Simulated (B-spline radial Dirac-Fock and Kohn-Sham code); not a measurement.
**An X-ray data sheet for U²⁷⁺, step by step**

Aim: for U²⁷⁺, compute its X-ray form factor and Compton profile and the binding energy of each subshell.

The numbers are computed with B-spline radial Dirac-Fock and Kohn-Sham code (version 2): a free atom or ion on a radial basis; each step names its model.

### Step 1. What is computed

U²⁷⁺, configuration [Kr] 4d10 4f14 5s2 5p3.

```yaml
nuclear_charge: 92
electrons: 65
mass_number: 238
nuclear_rms_radius: 5.8571 fm
```

Outer shells as boxes (Hund's rule, for the drawing alone; heavy ions are jj-coupled, and the calculation averages over the configuration):

```
[Kr] core
4d [↑↓][↑↓][↑↓][↑↓][↑↓]
4f [↑↓][↑↓][↑↓][↑↓][↑↓][↑↓][↑↓]
5s [↑↓]
5p [↑ ][↑ ][↑ ]
```

### Step 2. Form factor and Compton profile

Model: Dirac-Fock average of configuration, finite nucleus; form factor of the spherical density, Waller-Hartree incoherent function, impulse-approximation Compton profiles.

Recorded inputs:

```ini
task = scatter
Z = 92
charge = 27
configuration = 1s2 2s2 2p6 3s2 3p6 3d10 4s2 4p6 4d10 4f14 5s2 5p3
mass_number = 238
rms_radius = 5.8571  # fm
s = [0.0, 0.08, 0.1, 0.12, 0.15, 0.18, 0.22, 0.27, 0.33, 0.41, 0.5, 0.61, 0.74, 0.9, 1.1, 1.35, 1.64, 2.01, 2.45, 2.99, 3.66, 4.46, 5.45]  # 1/A
pz = [0, 0.1, 0.2, 0.3, 0.4, 0.5, 0.6, 0.8, 1.0, 1.2, 1.4, 1.6, 1.8, 2.0, 2.5, 3.0, 4.0, 5.0, 7.0, 10.0, 15.0, 20.0, 30.0, 40.0, 60.0, 100.0]  # a.u.
photon_energy = [1000, 2000, 5000, 10000, 17479.3, 20000, 30000, 100000]  # eV
```

From the run's result record (rounded, not every field):

```text
{
  "status": "converged",
  "form_factor [e]": [65.0, 64.661, 64.472, 64.242, 63.824, 63.319, 62.519, 61.332, 59.664, 57.108, 53.912, 49.769, 44.853, 39.169, 33.003, 26.887, 21.747, 17.523, 14.615, 12.296, 9.8437, 7.4564, 5.6901],
  "incoherent": [2.5412e-11, 0.2945, 0.45752, 0.65424, 1.0093, 1.4313, 2.087, 3.0325, 4.3081, 6.1596, 8.3296, 10.969, 13.958, 17.38, 21.251, 25.517, 29.843, 34.712, 39.753, 44.647, 48.888, 52.331, 55.328],
  "compton_total [1/a.u.]": [3.4971, 3.4959, 3.4923, 3.4862, 3.4777, 3.4669, 3.4537, 3.4207, 3.3792, 3.3301, 3.2743, 3.2131, 3.1477, 3.0795, 2.9058, 2.7409, 2.463, 2.2237, 1.7127, 1.0598, 0.53453, 0.30475, 0.12267, 0.059186, 0.019539, 0.0046329],
  "shells": ["1s1/2", "2s1/2", "2p1/2", "2p3/2", "3s1/2", "3p1/2", "3p3/2", "3d3/2", "3d5/2", "4s1/2", "4p1/2", "4p3/2", "4d3/2", "4d5/2", "4f5/2", "4f7/2", "5s1/2", "5p1/2", "5p3/2"],
  "occupation": [2.0, 2.0, 2.0, 4.0, 2.0, 2.0, 4.0, 4.0, 6.0, 2.0, 2.0, 4.0, 4.0, 6.0, 6.0, 8.0, 2.0, 1.0, 2.0],
  "mean_momentum [a.u.]": [111.28, 39.565, 51.336, 41.339, 19.645, 23.365, 20.371, 24.481, 23.569, 10.564, 11.882, 10.678, 12.037, 11.67, 12.842, 12.664, 5.9367, 6.4629, 6.0059],
  "r2 [bohr^2]": 7.2185,
  "r_inverse [1/bohr]": 759.47,
  "r1 [bohr]": 17.318,
  "coherent [b]": [2795.8, 2752.1, 2481.5, 1848.7, 1128.3, 968.81, 583.65, 95.351],
  "incoherent_cross_section [b]": [0.099321, 0.3867, 2.0771, 5.7881, 10.599, 11.936, 16.212, 24.556],
  "radial_jk": {
    "5p": {"j0": [1.0, 0.97617, 0.96297, 0.94703, 0.91826, 0.88406, 0.83098, 0.7547, 0.65283, 0.50898, 0.35113, 0.1851, 0.047704, -0.029203, -0.024579, 0.02914, 0.054671, 0.027758, -0.0020533, 0.00063681, 0.012692, 0.010043, 0.0020453], "j2": [0.0, 0.0094928, 0.014715, 0.020985, 0.032208, 0.045377, 0.065431, 0.093353, 0.12876, 0.17423, 0.21573, 0.24362, 0.23915, 0.1882, 0.096692, 0.011791, -0.010796, 0.015695, 0.03015, 0.013514, -0.0013025, 0.0017858, 0.0068606], "r2": 0.51029, "r4": 0.35619, "r6": 0.31226}
  }
}
```

The scattering functions against s = sin θ / λ:

```csv
s (1/Å),f (e),f / N,S(s)
0,65.00,1.000,0
0.100,64.47,0.992,0.4575
0.150,63.82,0.982,1.009
0.220,62.52,0.962,2.087
0.330,59.66,0.918,4.308
0.500,53.91,0.829,8.330
0.740,44.85,0.690,13.96
1.10,33.00,0.508,21.25
1.64,21.75,0.335,29.84
2.45,14.61,0.225,39.75
3.66,9.844,0.151,48.89
5.45,5.690,0.088,55.33
```

### Step 3. Hole states by ΔSCF

Model: Dirac-Fock average of configuration, Delta-SCF, finite nucleus, first-order Breit with its frequency dependence, self-energy and vacuum polarisation.

Settings, as recorded:

```ini
task = binding
```

From the run's result record (rounded, not every field):

```text
{
  "status": "converged",
  "shells": ["K", "L1", "L2", "L3", "M1", "M2", "M3", "M4", "M5", "N1", "N2", "N3", "N4", "N5", "N6", "N7", "O1", "O2,3"],
  "total_energy_parts [Ha]": [-27751.0512, 41.7730231, -4.39085434, -1.00052737, 33.8717528, -7.99086644],
  "koopmans [eV]": [117172.0, 22659.7, 21851.6, 18018.1, 6327.94, 5961.56, 5067.06, 4490.73, 4310.36, 2161.29, 1994.04, 1754.81, 1487.95, 1443.18, 1094.24, 1082.54, 955.038, 839.962],
  "dirac_coulomb [eV]": [117083.0, 22611.2, 21797.0, 17969.8, 6305.29, 5936.94, 5045.99, 4466.22, 4286.89, 2155.49, "-", 1750.1, 1482.92, 1438.54, 1088.84, 1077.36, 954.417, 839.462],
  "gaunt [eV]": [-531.123, -64.7386, -109.067, -69.2338, -13.1333, -21.987, -13.5855, -10.0762, -7.18161, -3.35914, "-", -3.21727, -2.00444, -1.30367, -0.338112, -0.0136681, -1.04424, -1.18518],
  "retardation [eV]": [39.048, 6.03987, 10.8169, 10.916, 1.32037, 2.19744, 2.20992, 1.11703, 1.07834, 0.379161, "-", 0.568589, 0.237292, 0.231119, 0.0063427, 0.00701638, 0.123765, 0.182705],
  "breit_frequency [eV]": [12.2155, -1.00245, -0.384656, 5.52799, -0.266283, -0.432612, 1.18191, -0.0879471, 0.03903, -0.0770486, "-", 0.311185, -0.033198, 0.00137776, -0.0230553, -0.0174781, -0.0245816, 0.0483493],
  "self_energy [eV]": [-341.275, -55.7895, -4.90098, -5.11828, -13.1395, -1.48618, -1.36478, 0.82717, 0.367662, -3.53398, "-", -0.313807, 0.24275, 0.12925, 0.214268, 0.169818, -1.04946, -0.0867435],
  "vacuum_polarisation [eV]": [85.1443, 13.4054, 1.55956, -0.401542, 3.14023, 0.403071, -0.124357, -0.140944, -0.131345, 0.849087, "-", -0.04302, -0.0446602, -0.0419377, -0.0337355, -0.0328126, 0.252784, -0.000660591],
  "binding [eV]": [116347.0, 22509.1, 21695.0, 17911.5, 6283.21, 5915.63, 5034.31, 4457.86, 4281.06, 2149.75, "-", 1747.41, 1481.32, 1437.56, 1088.67, 1077.47, 952.676, 838.42],
  "mean_radius [bohr]": [0.0136581, 0.056514, 0.0458207, 0.0560012, 0.146878, 0.138116, 0.156302, 0.134974, 0.140359, 0.318081, 0.31671, 0.350444, 0.346006, 0.35618, 0.340933, 0.345797, 0.626213, 0.693578]
}
```

total_energy_parts: Dirac-Coulomb, Gaunt, retardation, frequency dependence, self-energy, vacuum polarisation. Blank entries are hole states that did not converge, or in which two open shells of one symmetry are about equally filled, where the average of configuration falls too low.

Each level as Koopmans' value plus corrections (eV):

```csv
level,-ε,relaxation,Breit,QED,binding
1s,117172.3,-89.78,-479.86,-256.13,116346.6
2s,22659.7,-48.56,-59.70,-42.38,22509.1
2p1/2,21851.6,-54.66,-98.63,-3.34,21695.0
2p3/2,18018.1,-48.33,-52.79,-5.52,17911.5
3s,6327.9,-22.66,-12.08,-10.00,6283.2
3p1/2,5961.6,-24.63,-20.22,-1.08,5915.6
3p3/2,5067.1,-21.07,-10.19,-1.49,5034.3
3d3/2,4490.7,-24.51,-9.05,0.69,4457.9
3d5/2,4310.4,-23.47,-6.06,0.24,4281.1
4s,2161.3,-5.81,-3.06,-2.68,2149.7
4p3/2,1754.8,-4.71,-2.34,-0.36,1747.4
4d3/2,1487.9,-5.02,-1.80,0.20,1481.3
4d5/2,1443.2,-4.64,-1.07,0.09,1437.6
4f5/2,1094.2,-5.40,-0.35,0.18,1088.7
4f7/2,1082.5,-5.18,-0.02,0.14,1077.5
5s,955.0,-0.62,-0.95,-0.80,952.7
5p,840.0,-0.50,-0.95,-0.09,838.4
```

### Step 4. Summary of results

| quantity | value |
| --- | --- |
| rms radius of the electron cloud | 0.333 bohr |
| form factor halves at | 1.1 1/Å |
| Compton profile at zero | 3.497 1/a.u. |
| deepest level listed, K (1s) | 116346.6 eV |
| least bound, O2,3 (5p) | 838.4 eV |
| ionisation energy, NIST (theoretical) | 840.000 eV |

In words: The form factor starts at the 65 electrons and halves by s = 1.1 1/Å. For K (1s), relaxation takes off 89.8 eV, Breit terms shift it by -479.86 and QED by -256.13 eV. NIST's ionisation energy differs by +1.58 eV from the least binding energy, within its stated uncertainty. The Hartree-Fock and Dirac-Fock values hold no electron correlation.
